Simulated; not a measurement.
# W: a line through a two-coordinate scan, part 2 of 2

One line of a two-coordinate grid on W (Fm-3m, No. 225; 2 atoms in the cell): amplitude of mode 4 (104 cm⁻¹) is varied, at amplitude of mode 6 (218 cm⁻¹) = −0.041 Å.

DFT PBEsol, scalar-relativistic, plane waves, PAW.

**9. The run at (0.000 Å, −0.041 Å)**

Input file input.yaml:

```yaml
crystal:
  lattice:
    - [0.0, -1.9991269216, -1.9991269216]
    - [0.0, 1.9991269216, -1.9991269216]
    - [3.9982538432, 0.0, 0.0]
  atoms:
    - { symbol: W, position: [0.5, 0.5, 0.4897955454] }
    - { symbol: W, position: [0.0, 0.0, 0.0102044546] }
basis:
  ecutwfc: 420
kpoints:
  mp_grid: { grid: [16, 16, 12] }
hamiltonian:
  xc: pbesol
  pseudopotentials: { kind: paw, paw: { folder: soft_1 } }
scf:
  occupations: { method: gaussian, width: 0.15 }
output:
  forces: true
  stress: true
  eigenvalues: true
  write_density: true
  write_potential: true
  elf: true
  volumetric_format: npy
```

Run with:

```
dft run input.yaml --threads 2 --pin off --max-ram 4096MiB --backend cpu --events-out ev --progress --plain --runs-dir out
```

Log:

```text
Warning: <dir> the record states the generating functional pbe (its physics header spells it `PBE`), which answers neither for hamiltonian.xc's functional nor for the pbesol family's — results may be inconsistent (PPs are generated against a specific XC)
Warning: RAYON_NUM_THREADS=2 ignored (pool sized by the plan → 2); use --threads N
Engine: dft, aarch64-unknown-linux-gnu
Pseudopotentials: kind: paw
Pseudopotential: W, paw, valence charge 14, recommended cutoff 420 eV (normal), <dir>
Functional definition: PBEsol
  exchange = pbesol_x
  correlation = pbesol_c
Crystal: 2 atoms, lattice volume = 31.958 Å³
Basis set: ecut = 420 eV, 633 PW (Γ), exchange–correlation on 40×40×54 points (8 copies of the dense FFT grid, shifted against one another)
Bands: 18, of which v1, the nominal top of the filled ones, is band 14 counted from 1 (13 counted from 0)
Symmetry: 16 space group operations
Space group: P4/nmm (ITA 129), of the structure as read, at distance tolerance 3.2e-5 Å
k-points: 315 of 3072
Non-local potential: W, projectors of the file, l = 0: 3, l = 1: 2, l = 2: 2, l = 3: 1
PAW form: soft (Blöchl's): semilocal exchange-correlation on the pseudo side does not see the compensation charge
PAW frozen core: W, regenerated for the run's functional, and the local potential with it (the file was generated under x = pbe(κ = 0.804, μ = 0.2195149727645171), c = pbe(β = 0.06672455060314922))
PAW one-centre angular grid: W, 590 points (default); XC on 64 Gauss nodes
Initial density: superposition of atomic densities (chi_scale 0.1, normalization cell)
Initial wavefunctions: pseudopotential atomic-orbital guess
Functional: x = pbesol(κ = 0.804, μ = 0.12345679012345678), c = pbesol(β = 0.046)
SCF iter   1: F=—  HF=-20514.550416 eV  |F-HF|=—  |Δ(HF+E_count)|=         —  Δρ=5.84e-2  dr2=1.04e0  ethr=3.10e-3  ⟨swp⟩=4.9  Hψ=22507  notcnv=0
preconditioner: auto → none  [metal: Δε(μ)=0.008 eV  Ē_g=5.617 eV  σ=0.150 eV  W_gap=0.03  n_scr=6 (ndim 8)  ℏωp=22.8 eV  f_vac=0.000  D(μ)=2.40/eV (n_scr^D=28)  sad-step TF]
SCF iter   2: F=—  HF=-20514.283047 eV  |F-HF|=—  |Δ(HF+E_count)|=   2.67e-1  Δρ=3.57e-2  dr2=3.82e-1  ethr=3.10e-3  ⟨swp⟩=2.0  Hψ=9311  notcnv=0  defer=26
SCF iter   3: F=—  HF=-20514.134308 eV  |F-HF|=—  |Δ(HF+E_count)|=   1.49e-1  Δρ=1.73e-3  dr2=1.57e-3  ethr=1.36e-3  ⟨swp⟩=2.9  Hψ=10545  notcnv=0  defer=26
SCF iter   4: F=—  HF=-20514.134935 eV  |F-HF|=—  |Δ(HF+E_count)|=   6.27e-4  Δρ=1.53e-3  dr2=2.55e-3  ethr=5.62e-6  ⟨swp⟩=2.1  Hψ=9535  notcnv=0  defer=26
SCF iter   5: F=—  HF=-20514.134191 eV  |F-HF|=—  |Δ(HF+E_count)|=   7.44e-4  Δρ=6.93e-5  dr2=1.05e-6  ethr=5.62e-6  ⟨swp⟩=2.0  Hψ=8264  notcnv=0  defer=26
SCF iter   6: F=—  HF=-20514.134197 eV  |F-HF|=—  |Δ(HF+E_count)|=   6.40e-6  Δρ=9.90e-6  dr2=1.48e-8  ethr=3.57e-10  ⟨swp⟩=10.1  Hψ=40492  notcnv=0
SCF iter   7: F=-20514.134197 eV  HF=-20514.134197 eV  |F-HF|=4.77e-10  |Δ(HF+E_count)|=   1.98e-9  Δρ=1.72e-6  dr2=6.50e-10  ethr=5.29e-11  ⟨swp⟩=4.6  Hψ=29554  notcnv=0
SCF 1 converged in 7 iterations: F = -20514.134197 eV  dr2 = 6.50e-10
SCF converged after 7 iterations
Free energy (F): -20514.134197 eV
Harris-Foulkes:  -20514.134197 eV  (|F-HF|=4.77e-10)
Internal energy: -20514.106440 eV  (E = F + TS)
E sigma→0 (E₀):  -20514.120318 eV
Entropy (-TS):   -0.027757 eV (-13.878 meV/atom)
Fermi energy:    21.589620 eV
--- Per-component energies (eV) ---
  E_band       = -175.481411
  E_kinetic    = 844.766883
  E_local      = -1107.942891  (includes V_loc(G=0)·N_el)
  E_nonlocal   = -45.144142
  E_hartree    = 462.273210
  E_xc         = -531.844383
  E_vxc        = -462.251401  (∫ρ·V_xc dr)
  E_paw        = -16902.750820  (= ΣΔE_a)
  E_vpaw       = -329.456536  (= ΣTr[D̂ρ^β])
  E_aug_tail   = 0.000309  (compensation charges beyond the density's cutoff)
  E_ewald      = -3233.908319
  E_core_change = 0.443715  (= ΣΔE_core)
  E_smearing   = -0.027757  (= −TS)
  E_closure    = 0.000000  (closes the sum)
  Σ components = -20514.134197   (vs F -20514.134197, Δ=0.00e0)
--- Forces (eV/Å), atoms counted from 1 ---
  atom   1  W      1.26065936    -0.00000000     0.00000000
  atom   2  W     -1.26065936     0.00000000     0.00000000
  max |Σ_I F_I| component: 2.22e-16 eV/Å
--- Stress (GPa, compression-positive) ---
       -1.417101      -0.000000       0.000000
       -0.000000       2.002477      -0.000000
        0.000000       0.000000       2.002477
  P = ⅓ Tr σ = 0.8626 GPa (8.626 kbar)
--- Band table (eV; the first three rows and the last of 315) ---
  k-point 0: bands = ["-51.9593", "-51.7934", "-16.7391", "-16.0146", "-16.0146", "-15.5483", "-15.5449", "-15.5449", "12.4350", "15.8782", "16.8531", "20.9697", "20.9697", "20.9870", "23.9721", "24.1828", "25.1055", "26.7953"]
  k-point 1: bands = ["-51.9566", "-51.7960", "-16.7214", "-16.0074", "-16.0074", "-15.5708", "-15.5526", "-15.5526", "12.5410", "15.9232", "16.9014", "20.8802", "21.0329", "21.0329", "23.7855", "24.2178", "24.8184", "26.7422"]
  k-point 2: bands = ["-51.9490", "-51.8037", "-16.6694", "-15.9861", "-15.9861", "-15.6359", "-15.5752", "-15.5752", "12.8530", "16.0414", "17.0452", "20.5822", "21.2220", "21.2220", "23.2179", "24.1703", "24.3210", "26.5822"]
  k-point 314: bands = ["-51.7957", "-51.7957", "-16.4705", "-16.4705", "-16.2944", "-16.2944", "-16.0280", "-16.0280", "17.6868", "17.6868", "19.3064", "19.3064", "19.7309", "19.7309", "22.9038", "22.9038", "27.5963", "27.5963"]
```

Wall time 12 s (2 threads of Arm Neoverse N1, shared host); peak memory 0.41 GiB.

Density in a lattice plane of the grid's cell (edges 2.83 and 4.00 Å, at 0.000 of the third edge), which holds W.

Values in e/Å³, 12 rows by 8 columns:
```
5.43 4.56 1.73 0.50 0.35 0.50 1.73 4.56
2.53 1.79 0.74 0.38 0.32 0.38 0.74 1.79
0.50 0.44 0.36 0.32 0.31 0.32 0.36 0.44
0.25 0.26 0.28 0.30 0.32 0.30 0.28 0.26
0.21 0.22 0.26 0.31 0.34 0.31 0.26 0.22
0.20 0.22 0.26 0.33 0.36 0.33 0.26 0.22
0.23 0.24 0.28 0.34 0.36 0.34 0.28 0.24
0.31 0.31 0.32 0.34 0.35 0.34 0.32 0.31
0.71 0.59 0.43 0.36 0.35 0.36 0.43 0.59
3.40 2.45 0.95 0.43 0.36 0.43 0.95 2.45
5.63 5.05 2.01 0.55 0.37 0.55 2.01 5.05
5.05 5.68 2.57 0.61 0.37 0.61 2.57 5.68
```
Columns run along the first of these edges and rows up along the second, over one cell in 8 and 12 even steps from the bottom left corner. Atoms in the plane (fractional): W at (0.00, 0.01).

ELF in the same plane.

Ten even steps from ' ' (0.02) to '@' (0.71):
```
--++%%@@%%++--======--++%%@@%%++
%%@@@@@@**==--==++==--==**@@@@@@
@@@@%%**==--==++**++==--==**%%@@
++++==----==++**##**++==----==++
::::::::--++**######**++--::::::
::::--==++**##########**++==--::
----==++++**************++++==--
====++++++++++++++++++++++++++==
++++++++++++++++++++++++++++++++
++++++++++++==========++++++++++
++++++++++++++++++++++++++++++++
++++++++****++++++++++****++++++
----==++******************++==--
::::::==++****######****++==::::
--::::----++**######**++----::::
##****==--==++**##**++==--==****
@@@@@@##++--==++**++==--++##@@@@
##%%@@@@##==--==++==--==##@@@@%%
..==%%@@%%++--======--++%%@@%%==
  ::##@@%%++----==----++%%@@##::
```
Columns run along the first of these edges and rows up along the second, over one cell in 16 and 20 even steps from the bottom left corner. Atoms in the plane (fractional): W at (0.00, 0.01).

Both are smooth fields of the valence electrons: close to the nuclei they are not physical.

Maxima of ELF outside the ion cores: 0.56 between the atoms, 1.7 Å from W.

That is 52 meV from the zero.

**10. What came out**

The summary covers parts 1 to 2.

| amplitude of mode 4 (104 cm⁻¹), largest displacement (Å) | step | energy (meV) | slope (meV per Å) | pressure (GPa) | largest force on an atom (eV/Å) |
| --- | --- | --- | --- | --- | --- |
| −0.202 | 3 | 341 | −3185 | 10.2 | 1.85 |
| −0.162 | 5 | 231 | −2312 | 6.9 | 1.51 |
| −0.121 | 6 | 151 | −1665 | 4.3 | 1.34 |
| −0.081 | 7 | 96 | −1083 | 2.4 | 1.27 |
| −0.040 | 8 | 63 | −544 | 1.2 | 1.26 |
| 0.000 | 9 | 52 | 0 | 0.9 | 1.26 |
| 0.040 | – | 63 | 544 | 1.2 | 1.26 |
| 0.081 | – | 96 | 1083 | 2.4 | 1.27 |
| 0.121 | – | 151 | 1665 | 4.3 | 1.34 |
| 0.162 | – | 231 | 2312 | 6.9 | 1.51 |
| 0.202 | – | 341 | 3185 | 10.2 | 1.85 |

Energies count from the relaxed high-symmetry cell. Rows without a step come from runs not printed here or follow by symmetry. Slopes come from the forces (and the stress, where the cell changes), not from differences of energies.

```
                                                                                         run                                                       outcome
step 4, run with mp_grid.grid [8, 8, 6], n_extra_bands 32, ecutwfc left out (against step 3)  -7.4 meV/atom; the largest force goes from 1.85 to 1.92 eV/Å
```

What this shows: The lowest point computed on the line is at 0.000 Å, 52 meV from the zero. Energies and slopes round the minimum, fitted together, put the minimum at 0.0000 Å, with a curvature of about 14000 meV per Å². The highest point computed, at −0.202 Å, lies 289 meV above the lowest. This is one cut through a surface in two coordinates; the map's lowest point lies off it. Spin-orbit coupling is left out for W.
